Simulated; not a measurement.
# IF5: gradients and densities at the nuclei, part 2 of 3

What field gradients would nuclear probes meet in IF5? The gradients are computed first, then checked by further runs. The cell is a computed entry of the Materials Project. Planned: a single point, then r2SCAN, then a check of algorithm with beta with symmetry.

DFT, PBE, plane-wave PAW, default files, scalar-relativistic, as far as a step names no other. The steps go on from the part before.

## Step 3: Functional r2SCAN

Input file input.yaml:

```yaml
crystal:
  lattice:
    - [7.4603408239, -3.400458735, 0.0]
    - [7.4603408239, 3.400458735, 0.0]
    - [-0.9530415241, 0.0, 17.9658916823]
  atoms:
    - { symbol: I, position: [0.8984448, 0.53100293, 0.34553854] }
    - { symbol: I, position: [0.46899707, 0.1015552, 0.15446146] }
    - { symbol: I, position: [0.1015552, 0.46899707, 0.65446146] }
    - { symbol: I, position: [0.53100293, 0.8984448, 0.84553854] }
    - { symbol: I, position: [0.79451119, 0.41650243, 0.05306867] }
    - { symbol: I, position: [0.58349757, 0.20548881, 0.44693133] }
    - { symbol: I, position: [0.20548881, 0.58349757, 0.94693133] }
    - { symbol: I, position: [0.41650243, 0.79451119, 0.55306867] }
    - { symbol: I, position: [0.25707098, 0.74292902, 0.25] }
    - { symbol: I, position: [0.74292902, 0.25707098, 0.75] }
    - { symbol: F, position: [0.69639789, 0.64866871, 0.42342345] }
    - { symbol: F, position: [0.35133129, 0.30360211, 0.07657655] }
    - { symbol: F, position: [0.30360211, 0.35133129, 0.57657655] }
    - { symbol: F, position: [0.64866871, 0.69639789, 0.92342345] }
    - { symbol: F, position: [0.11148121, 0.45977282, 0.41860809] }
    - { symbol: F, position: [0.54022718, 0.88851879, 0.08139191] }
    - { symbol: F, position: [0.88851879, 0.54022718, 0.58139191] }
    - { symbol: F, position: [0.45977282, 0.11148121, 0.91860809] }
    - { symbol: F, position: [0.12372802, 0.33137152, 0.27828634] }
    - { symbol: F, position: [0.66862848, 0.87627198, 0.22171366] }
    - { symbol: F, position: [0.01210794, 0.98789206, 0.75] }
    - { symbol: F, position: [0.98789206, 0.01210794, 0.25] }
    - { symbol: F, position: [0.8935723, 0.31915076, 0.69757026] }
    - { symbol: F, position: [0.68084924, 0.1064277, 0.80242974] }
    - { symbol: F, position: [0.1064277, 0.68084924, 0.30242974] }
    - { symbol: F, position: [0.31915076, 0.8935723, 0.19757026] }
    - { symbol: F, position: [0.85382475, 0.28377419, 0.83985399] }
    - { symbol: F, position: [0.71622581, 0.14617525, 0.66014601] }
    - { symbol: F, position: [0.14617525, 0.71622581, 0.16014601] }
    - { symbol: F, position: [0.28377419, 0.85382475, 0.33985399] }
    - { symbol: F, position: [0.14141819, 0.97752748, 0.58843768] }
    - { symbol: F, position: [0.02247252, 0.85858181, 0.91156232] }
    - { symbol: F, position: [0.85858181, 0.02247252, 0.41156232] }
    - { symbol: F, position: [0.97752748, 0.14141819, 0.08843768] }
    - { symbol: F, position: [0.29485125, 0.70170758, 0.4911369] }
    - { symbol: F, position: [0.29829242, 0.70514875, 0.0088631] }
    - { symbol: F, position: [0.70514875, 0.29829242, 0.5088631] }
    - { symbol: F, position: [0.70170758, 0.29485125, 0.9911369] }
    - { symbol: F, position: [0.29407311, 0.0300424, 0.49001269] }
    - { symbol: F, position: [0.9699576, 0.70592689, 0.00998731] }
    - { symbol: F, position: [0.70592689, 0.9699576, 0.50998731] }
    - { symbol: F, position: [0.0300424, 0.29407311, 0.99001269] }
    - { symbol: F, position: [0.44753771, 0.94691939, 0.62744152] }
    - { symbol: F, position: [0.05308061, 0.55246229, 0.87255848] }
    - { symbol: F, position: [0.55246229, 0.05308061, 0.37255848] }
    - { symbol: F, position: [0.94691939, 0.44753771, 0.12744152] }
    - { symbol: F, position: [0.45611066, 0.61920232, 0.63033668] }
    - { symbol: F, position: [0.38079768, 0.54388934, 0.86966332] }
    - { symbol: F, position: [0.54388934, 0.38079768, 0.36966332] }
    - { symbol: F, position: [0.61920232, 0.45611066, 0.13033668] }
    - { symbol: F, position: [0.28315544, 0.97151275, 0.87794937] }
    - { symbol: F, position: [0.02848725, 0.71684456, 0.62205063] }
    - { symbol: F, position: [0.71684456, 0.02848725, 0.12205063] }
    - { symbol: F, position: [0.97151275, 0.28315544, 0.37794937] }
    - { symbol: F, position: [0.52528439, 0.71055811, 0.78139589] }
    - { symbol: F, position: [0.28944189, 0.47471561, 0.71860411] }
    - { symbol: F, position: [0.47471561, 0.28944189, 0.21860411] }
    - { symbol: F, position: [0.71055811, 0.52528439, 0.28139589] }
    - { symbol: F, position: [0.33137152, 0.12372802, 0.77828634] }
    - { symbol: F, position: [0.87627198, 0.66862848, 0.72171366] }
kpoints:
  mp_grid: { grid: [4, 4, 2] }
scf:
  occupations: { method: fermi_dirac, width: 0.02 }
hamiltonian:
  xc: r2scan
  pseudopotentials: { kind: paw }
output:
  forces: true
  stress: true
  populations: true
  efg: { quadrupole_moments_barn: { I: -0.68822 }, contact_densities: true }
  write_density: true
  write_potential: true
  elf: true
  volumetric_format: npy
```

Launch:

```sh
> dft run input.yaml --threads 4 --pin off --max-ram 8192MiB --backend cpu --events-out ev --progress --plain --runs-dir out
```

What it wrote:

```text
Warning: RAYON_NUM_THREADS=4 ignored (pool sized by the plan → 4); use --threads N
I: output.efg is read without spin–orbit coupling, which moves field gradients at and beside such atoms by some per cent and up to a factor of two; PAW files take it under magnetization.noncollinear and magnetization.spin_orbit
Engine: dft, x86_64-unknown-linux-gnu
Pseudopotentials: kind: paw
Pseudopotential: I, paw, valence charge 17, recommended cutoff 500 eV (meta_gga), I.paw
Pseudopotential: F, paw, valence charge 7, recommended cutoff 500 eV (meta_gga), F.paw
Functional definition: r2SCAN
  parameter k0 = 0.174
  parameter k1 = 0.065
  parameter a1 = 4.9479
  exchange = r2scan_x(k0 = k0, k1 = k1, a1 = a1)
  correlation = r2scan_c
Crystal: 60 atoms, lattice volume = 911.538 Å³
Basis set: ecut = 500 eV, 23127 PW (Γ), exchange–correlation on 240×240×540 points (64 copies of the dense FFT grid, shifted against one another)
Bands: 320, of which v1, the nominal top of the filled ones, is band 260 counted from 1 (259 counted from 0)
Symmetry: 4 space group operations
Space group: C2/c (ITA 15), of the structure as read, at distance tolerance 9.7e-5 Å
k-points: 14 of 32
Non-local potential: I, projectors of the file, l = 0: 2, l = 1: 2, l = 2: 2, l = 3: 2
Non-local potential: F, projectors of the file, l = 0: 2, l = 1: 2, l = 2: 1
PAW form: soft (Blöchl's): semilocal exchange-correlation on the pseudo side does not see the compensation charge
PAW frozen core: I, regenerated for the run's functional (the file was generated under x = pbe(κ = 0.804, μ = 0.2195149727645171), c = pbe(β = 0.06672455060314922))
PAW frozen core: F, regenerated for the run's functional (the file was generated under x = pbe(κ = 0.804, μ = 0.2195149727645171), c = pbe(β = 0.06672455060314922))
PAW one-centre angular grid: I, 590 points (default); XC on 160 Gauss nodes
PAW one-centre angular grid: F, 302 points (default); XC on 160 Gauss nodes
Initial density: superposition of atomic densities (neutral atoms: chi_scale 0, normalization atom), corrected by the library's trained network
Initial wavefunctions: pseudopotential atomic-orbital guess
Functional: x = r2scan, c = r2scan; τ floored in thin density (d = 2e-4 eV/Å³)
SCF iter   1: F=—  HF=-115723.728043 eV  |F-HF|=—  |Δ(HF+E_count)|=         —  Δρ=1.43e-2  dr2=2.04e0  dr2_τ=2.64e0  ethr=1.77e-3  ⟨swp⟩=6.0  Hψ=20919  notcnv=0  defer=386
preconditioner: auto → Resta (q_TF=auto, 2.485 Å⁻¹)  ε∞=2.9  [insulator: Δε(μ)=5.803 eV  Ē_g=18.272 eV  σ=0.020 eV  W_gap=1.00  n_scr=230 (ndim 8)  ℏωp=25.2 eV  f_vac=0.234  D(μ)=0.00/eV (n_scr^D=0)  ε∞_Penn≈2.9]
SCF iter   2: F=—  HF=-115724.100447 eV  |F-HF|=—  |Δ(HF+E_count)|=   3.72e-1  Δρ=7.02e-3  dr2=2.23e-1  dr2_τ=4.08e-2  ethr=3.91e-4  ⟨swp⟩=4.0  Hψ=8516  notcnv=0  defer=743
SCF iter   3: F=—  HF=-115724.084770 eV  |F-HF|=—  |Δ(HF+E_count)|=   1.57e-2  Δρ=2.95e-3  dr2=5.96e-2  dr2_τ=4.45e-3  ethr=4.29e-5  ⟨swp⟩=3.0  Hψ=6279  notcnv=0  defer=743
SCF iter   4: F=—  HF=-115724.077419 eV  |F-HF|=—  |Δ(HF+E_count)|=   7.35e-3  Δρ=7.88e-4  dr2=3.52e-3  dr2_τ=3.90e-4  ethr=1.15e-5  ⟨swp⟩=3.6  Hψ=6039  notcnv=0  defer=743
SCF iter   5: F=—  HF=-115724.077639 eV  |F-HF|=—  |Δ(HF+E_count)|=   2.19e-4  Δρ=2.67e-4  dr2=5.55e-4  dr2_τ=5.40e-5  ethr=6.76e-7  ⟨swp⟩=2.0  Hψ=6749  notcnv=0  defer=743
SCF iter   6: F=—  HF=-115724.077842 eV  |F-HF|=—  |Δ(HF+E_count)|=   2.03e-4  Δρ=8.35e-5  dr2=6.22e-5  dr2_τ=5.19e-6  ethr=1.07e-7  ⟨swp⟩=2.1  Hψ=6665  notcnv=0  defer=743
SCF iter   7: F=—  HF=-115724.078261 eV  |F-HF|=—  |Δ(HF+E_count)|=   4.20e-4  Δρ=2.44e-5  dr2=3.74e-6  dr2_τ=3.32e-7  ethr=1.20e-8  ⟨swp⟩=2.0  Hψ=7405  notcnv=0  defer=743
SCF iter   8: F=—  HF=-115724.078265 eV  |F-HF|=—  |Δ(HF+E_count)|=   3.37e-6  Δρ=1.82e-5  dr2=1.91e-6  dr2_τ=1.68e-7  ethr=7.20e-10  ⟨swp⟩=2.2  Hψ=6659  notcnv=0  defer=743
SCF iter   9: F=-115724.078265 eV  HF=-115724.078265 eV  |F-HF|=1.94e-9  |Δ(HF+E_count)|=   2.55e-7  Δρ=3.70e-6  dr2=9.77e-8  dr2_τ=8.53e-9  ethr=1.92e-11  ⟨swp⟩=20.4  Hψ=44350  notcnv=0
SCF 1 converged in 9 iterations: F = -115724.078265 eV  dr2 = 9.77e-8
SCF converged after 9 iterations
Free energy (F): -115724.078265 eV
Harris-Foulkes:  -115724.078265 eV  (|F-HF|=1.94e-9)
Internal energy: -115724.078265 eV  (E = F + TS)
E sigma→0 (E₀):  -115724.078265 eV
Fermi energy:    3.877058 eV
--- Per-component energies (eV) ---
[... 16 lines left out ...]
--- Forces (eV/Å), atoms counted from 1 ---
  atom   1  I      0.05075885     0.06500014    -0.01235732
  atom   2  I     -0.05075885     0.06500014     0.01235732
  atom   3  I     -0.05075885    -0.06500014     0.01235732
  atom   4  I      0.05075885    -0.06500014    -0.01235732
  atom   5  I      0.03618000     0.08872453    -0.03770909
  atom   6  I     -0.03618000     0.08872453     0.03770909
[... 54 lines left out ...]
  max |Σ_I F_I| component: 2.78e-17 eV/Å
--- Stress (GPa, compression-positive) ---
        1.061126       0.000000       0.025699
        0.000000       0.951076       0.000000
        0.025691       0.000000       1.032166
  P = ⅓ Tr σ = 1.0148 GPa (10.148 kbar)
--- PAW observables at the nuclei: V_zz in 10²¹ V/m², potentials from the cell's mean, atoms counted from 1 ---
  atom   1  I  V_zz =   -51.398001   η = 0.0037   by run symmetry: allowed   C_q = +855.3185 MHz
            electrostatic potential = -8878.646729 V   contact ρ = 1603086.685796 e/Å³
  atom   2  I  V_zz =   -51.398001   η = 0.0037   by run symmetry: allowed   C_q = +855.3185 MHz
            electrostatic potential = -8878.646729 V   contact ρ = 1603086.685796 e/Å³
  atom   3  I  V_zz =   -51.398001   η = 0.0037   by run symmetry: allowed   C_q = +855.3185 MHz
            electrostatic potential = -8878.646729 V   contact ρ = 1603086.685796 e/Å³
  atom   4  I  V_zz =   -51.398001   η = 0.0037   by run symmetry: allowed   C_q = +855.3185 MHz
            electrostatic potential = -8878.646729 V   contact ρ = 1603086.685796 e/Å³
  atom   5  I  V_zz =   -49.321300   η = 0.0382   by run symmetry: allowed   C_q = +820.7600 MHz
            electrostatic potential = -8878.899352 V   contact ρ = 1603084.620735 e/Å³
  atom   6  I  V_zz =   -49.321300   η = 0.0382   by run symmetry: allowed   C_q = +820.7600 MHz
            electrostatic potential = -8878.899352 V   contact ρ = 1603084.620735 e/Å³
  atom   7  I  V_zz =   -49.321300   η = 0.0382   by run symmetry: allowed   C_q = +820.7600 MHz
            electrostatic potential = -8878.899352 V   contact ρ = 1603084.620735 e/Å³
  atom   8  I  V_zz =   -49.321300   η = 0.0382   by run symmetry: allowed   C_q = +820.7600 MHz
            electrostatic potential = -8878.899352 V   contact ρ = 1603084.620735 e/Å³
  atom   9  I  V_zz =   -49.533009   η = 0.2545   by run symmetry: allowed   C_q = +824.2830 MHz
            electrostatic potential = -8878.915696 V   contact ρ = 1603088.841626 e/Å³
  atom  10  I  V_zz =   -49.533009   η = 0.2545   by run symmetry: allowed   C_q = +824.2830 MHz
            electrostatic potential = -8878.915696 V   contact ρ = 1603088.841626 e/Å³
  atom  11  F  V_zz =   +17.831326   η = 0.1142   by run symmetry: allowed
            electrostatic potential = -734.934829 V   contact ρ = 3122.925232 e/Å³
  atom  12  F  V_zz =   +17.831326   η = 0.1142   by run symmetry: allowed
            electrostatic potential = -734.934829 V   contact ρ = 3122.925232 e/Å³
  atom  13  F  V_zz =   +17.831326   η = 0.1142   by run symmetry: allowed
            electrostatic potential = -734.934829 V   contact ρ = 3122.925232 e/Å³
  atom  14  F  V_zz =   +17.831326   η = 0.1142   by run symmetry: allowed
            electrostatic potential = -734.934829 V   contact ρ = 3122.925232 e/Å³
  atom  15  F  V_zz =   +17.537218   η = 0.1304   by run symmetry: allowed
            electrostatic potential = -734.862881 V   contact ρ = 3122.989632 e/Å³
  atom  16  F  V_zz =   +17.537218   η = 0.1304   by run symmetry: allowed
            electrostatic potential = -734.862881 V   contact ρ = 3122.989632 e/Å³
  atom  17  F  V_zz =   +17.537218   η = 0.1304   by run symmetry: allowed
            electrostatic potential = -734.862881 V   contact ρ = 3122.989632 e/Å³
  atom  18  F  V_zz =   +17.537218   η = 0.1304   by run symmetry: allowed
            electrostatic potential = -734.862881 V   contact ρ = 3122.989632 e/Å³
  atom  19  F  V_zz =   +18.318014   η = 0.0868   by run symmetry: allowed
            electrostatic potential = -734.884743 V   contact ρ = 3122.941915 e/Å³
  atom  20  F  V_zz =   +18.318014   η = 0.0868   by run symmetry: allowed
            electrostatic potential = -734.884743 V   contact ρ = 3122.941915 e/Å³
  atom  21  F  V_zz =   +24.460077   η = 0.0273   by run symmetry: allowed
            electrostatic potential = -734.641589 V   contact ρ = 3123.508469 e/Å³
  atom  22  F  V_zz =   +24.460077   η = 0.0273   by run symmetry: allowed
            electrostatic potential = -734.641589 V   contact ρ = 3123.508469 e/Å³
  atom  23  F  V_zz =   +17.929033   η = 0.0825   by run symmetry: allowed
            electrostatic potential = -734.977672 V   contact ρ = 3122.702041 e/Å³
  atom  24  F  V_zz =   +17.929033   η = 0.0825   by run symmetry: allowed
            electrostatic potential = -734.977672 V   contact ρ = 3122.702041 e/Å³
  atom  25  F  V_zz =   +17.929033   η = 0.0825   by run symmetry: allowed
            electrostatic potential = -734.977672 V   contact ρ = 3122.702041 e/Å³
  atom  26  F  V_zz =   +17.929033   η = 0.0825   by run symmetry: allowed
            electrostatic potential = -734.977672 V   contact ρ = 3122.702041 e/Å³
  atom  27  F  V_zz =   +17.533425   η = 0.1402   by run symmetry: allowed
            electrostatic potential = -735.312770 V   contact ρ = 3123.324012 e/Å³
  atom  28  F  V_zz =   +17.533425   η = 0.1402   by run symmetry: allowed
            electrostatic potential = -735.312770 V   contact ρ = 3123.324012 e/Å³
  atom  29  F  V_zz =   +17.533425   η = 0.1402   by run symmetry: allowed
            electrostatic potential = -735.312770 V   contact ρ = 3123.324012 e/Å³
  atom  30  F  V_zz =   +17.533425   η = 0.1402   by run symmetry: allowed
            electrostatic potential = -735.312770 V   contact ρ = 3123.324012 e/Å³
  atom  31  F  V_zz =   +24.292462   η = 0.0110   by run symmetry: allowed
            electrostatic potential = -734.604445 V   contact ρ = 3123.551772 e/Å³
  atom  32  F  V_zz =   +24.292462   η = 0.0110   by run symmetry: allowed
            electrostatic potential = -734.604445 V   contact ρ = 3123.551772 e/Å³
  atom  33  F  V_zz =   +24.292462   η = 0.0110   by run symmetry: allowed
            electrostatic potential = -734.604445 V   contact ρ = 3123.551772 e/Å³
  atom  34  F  V_zz =   +24.292462   η = 0.0110   by run symmetry: allowed
            electrostatic potential = -734.604445 V   contact ρ = 3123.551772 e/Å³
  atom  35  F  V_zz =   +17.631295   η = 0.0994   by run symmetry: allowed
            electrostatic potential = -735.126070 V   contact ρ = 3123.115093 e/Å³
  atom  36  F  V_zz =   +17.631295   η = 0.0994   by run symmetry: allowed
            electrostatic potential = -735.126070 V   contact ρ = 3123.115093 e/Å³
  atom  37  F  V_zz =   +17.631295   η = 0.0994   by run symmetry: allowed
            electrostatic potential = -735.126070 V   contact ρ = 3123.115093 e/Å³
  atom  38  F  V_zz =   +17.631295   η = 0.0994   by run symmetry: allowed
            electrostatic potential = -735.126070 V   contact ρ = 3123.115093 e/Å³
  atom  39  F  V_zz =   +17.693489   η = 0.0915   by run symmetry: allowed
            electrostatic potential = -735.178371 V   contact ρ = 3123.266944 e/Å³
  atom  40  F  V_zz =   +17.693489   η = 0.0915   by run symmetry: allowed
            electrostatic potential = -735.178371 V   contact ρ = 3123.266944 e/Å³
  atom  41  F  V_zz =   +17.693489   η = 0.0915   by run symmetry: allowed
            electrostatic potential = -735.178371 V   contact ρ = 3123.266944 e/Å³
  atom  42  F  V_zz =   +17.693489   η = 0.0915   by run symmetry: allowed
            electrostatic potential = -735.178371 V   contact ρ = 3123.266944 e/Å³
  atom  43  F  V_zz =   +17.411597   η = 0.0747   by run symmetry: allowed
            electrostatic potential = -735.124534 V   contact ρ = 3123.001432 e/Å³
  atom  44  F  V_zz =   +17.411597   η = 0.0747   by run symmetry: allowed
            electrostatic potential = -735.124534 V   contact ρ = 3123.001432 e/Å³
  atom  45  F  V_zz =   +17.411597   η = 0.0747   by run symmetry: allowed
            electrostatic potential = -735.124534 V   contact ρ = 3123.001432 e/Å³
  atom  46  F  V_zz =   +17.411597   η = 0.0747   by run symmetry: allowed
            electrostatic potential = -735.124534 V   contact ρ = 3123.001432 e/Å³
  atom  47  F  V_zz =   +17.507189   η = 0.0903   by run symmetry: allowed
            electrostatic potential = -735.173795 V   contact ρ = 3122.967980 e/Å³
  atom  48  F  V_zz =   +17.507189   η = 0.0903   by run symmetry: allowed
            electrostatic potential = -735.173795 V   contact ρ = 3122.967980 e/Å³
  atom  49  F  V_zz =   +17.507189   η = 0.0903   by run symmetry: allowed
            electrostatic potential = -735.173795 V   contact ρ = 3122.967980 e/Å³
  atom  50  F  V_zz =   +17.507189   η = 0.0903   by run symmetry: allowed
            electrostatic potential = -735.173795 V   contact ρ = 3122.967980 e/Å³
  atom  51  F  V_zz =   +24.785451   η = 0.0125   by run symmetry: allowed
            electrostatic potential = -734.453786 V   contact ρ = 3123.811558 e/Å³
  atom  52  F  V_zz =   +24.785451   η = 0.0125   by run symmetry: allowed
            electrostatic potential = -734.453786 V   contact ρ = 3123.811558 e/Å³
  atom  53  F  V_zz =   +24.785451   η = 0.0125   by run symmetry: allowed
            electrostatic potential = -734.453786 V   contact ρ = 3123.811558 e/Å³
  atom  54  F  V_zz =   +24.785451   η = 0.0125   by run symmetry: allowed
            electrostatic potential = -734.453786 V   contact ρ = 3123.811558 e/Å³
  atom  55  F  V_zz =   +17.485024   η = 0.1161   by run symmetry: allowed
            electrostatic potential = -734.881285 V   contact ρ = 3123.002157 e/Å³
  atom  56  F  V_zz =   +17.485024   η = 0.1161   by run symmetry: allowed
            electrostatic potential = -734.881285 V   contact ρ = 3123.002157 e/Å³
  atom  57  F  V_zz =   +17.485024   η = 0.1161   by run symmetry: allowed
            electrostatic potential = -734.881285 V   contact ρ = 3123.002157 e/Å³
  atom  58  F  V_zz =   +17.485024   η = 0.1161   by run symmetry: allowed
            electrostatic potential = -734.881285 V   contact ρ = 3123.002157 e/Å³
  atom  59  F  V_zz =   +18.318014   η = 0.0868   by run symmetry: allowed
            electrostatic potential = -734.884743 V   contact ρ = 3122.941915 e/Å³
  atom  60  F  V_zz =   +18.318014   η = 0.0868   by run symmetry: allowed
            electrostatic potential = -734.884743 V   contact ρ = 3122.941915 e/Å³
--- Band table (eV; the first three rows and the last of 14) ---
[... 4 lines left out ...]
--- Löwdin populations: 60 sites ---
  site symbol       q [e]
[... 60 lines left out ...]
  spilling = 0.007406 (of n_electrons = 520.000000)
```

Wall time 5.7 min (4 threads of Intel Xeon at 2.70GHz, shared host); peak memory 6.6 GiB.

State: gap on the mesh 5.55 eV, largest force 0.123 eV/Å, pressure 1.0 GPa.

Against step 2 (V_zz in 10²¹ V/m²; 10 of 16 rows, with the four largest changes of size):

```tsv
site	atoms	V_zz, PBE	V_zz, r2SCAN	η, PBE	η, r2SCAN
I1	1, 2, 3, …	-46.8	-51.4	0.01	0.00
I5	5, 6, 7, …	-44.8	-49.3	0.04	0.04
I9	9, 10	-44.9	-49.5	0.28	0.25
F11	11, 12, 13, …	17.24	17.83	0.11	0.11
F15	15, 16, 17, …	16.93	17.54	0.13	0.13
F19	19, 20, 59, …	17.68	18.32	0.08	0.09
F21	21, 22	23.7	24.5	0.03	0.03
F23	23, 24, 25, …	17.38	17.93	0.08	0.08
F27	27, 28, 29, …	16.86	17.53	0.13	0.14
F31	31, 32, 33, …	23.5	24.3	0.01	0.01
```

The sizes of the gradients above 0.15 moved by 4 % in the median, 10 % at the site that moves most (small gradients counted from 0.15; I9, -44.9 to -49.5). The cutoff follows the datasets, from 420 to 500 eV.

Density in a lattice plane of the grid's cell (edges 8.20 and 17.99 Å, at 0.460 of the third edge), which holds I and F.

Values in e/Å³, 12 rows by 6 columns:
```
0.04 0.34 0.57 0.14 0.01 0.02
0.05 0.20 0.11 0.21 0.08 0.04
0.04 0.10 1.77 0.11 0.19 0.06
0.72 6.09 0.24 0.05 0.05 0.14
1.25 0.61 0.17 0.04 0.02 0.21
0.01 0.02 0.03 0.08 0.10 0.01
0.51 4.38 0.04 0.31 0.02 0.16
2.24 0.04 0.03 0.48 0.06 0.55
0.25 0.03 0.08 0.05 0.25 0.28
0.43 0.01 0.04 0.08 0.82 0.12
0.30 0.08 0.08 0.07 0.87 1.36
0.09 0.07 0.25 0.08 0.32 0.37
```
Columns run along the first of these edges and rows up along the second, over one cell in 6 and 12 even steps from the bottom left corner. Atoms in the plane (fractional): I at (0.10, 0.65), F at (0.11, 0.42), F at (0.95, 0.13), F at (0.62, 0.13), F at (0.29, 0.72).

ELF in the same plane.

Ten even steps from '0' (0.00) to '9' (0.83):
```
0089501001
2833670000
4951980320
0000002000
0059459110
3758701180
6541013010
7366033019
7086000008
0000005100
3960100010
4880494002
4100693014
4300000983
5500000880
0001100000
9000049809
9043059548
0011001643
2039203562
```
Columns run along the first of these edges and rows up along the second, over one cell in 10 and 20 even steps from the bottom left corner. Atoms in the plane (fractional): I at (0.10, 0.65), F at (0.11, 0.42), F at (0.95, 0.13), F at (0.62, 0.13), F at (0.29, 0.72).

Both are smooth fields of the valence electrons: close to the nuclei they are not physical.

Outside the cores ELF peaks at 0.91 beside I, off the lines to its neighbours, 1.2 Å from I; 0.85 beside F, off the lines to its neighbours, 0.6 Å from F; 0.84 in the shell around F, 0.6 Å from F.

(Part 2 of 3 ends here.)
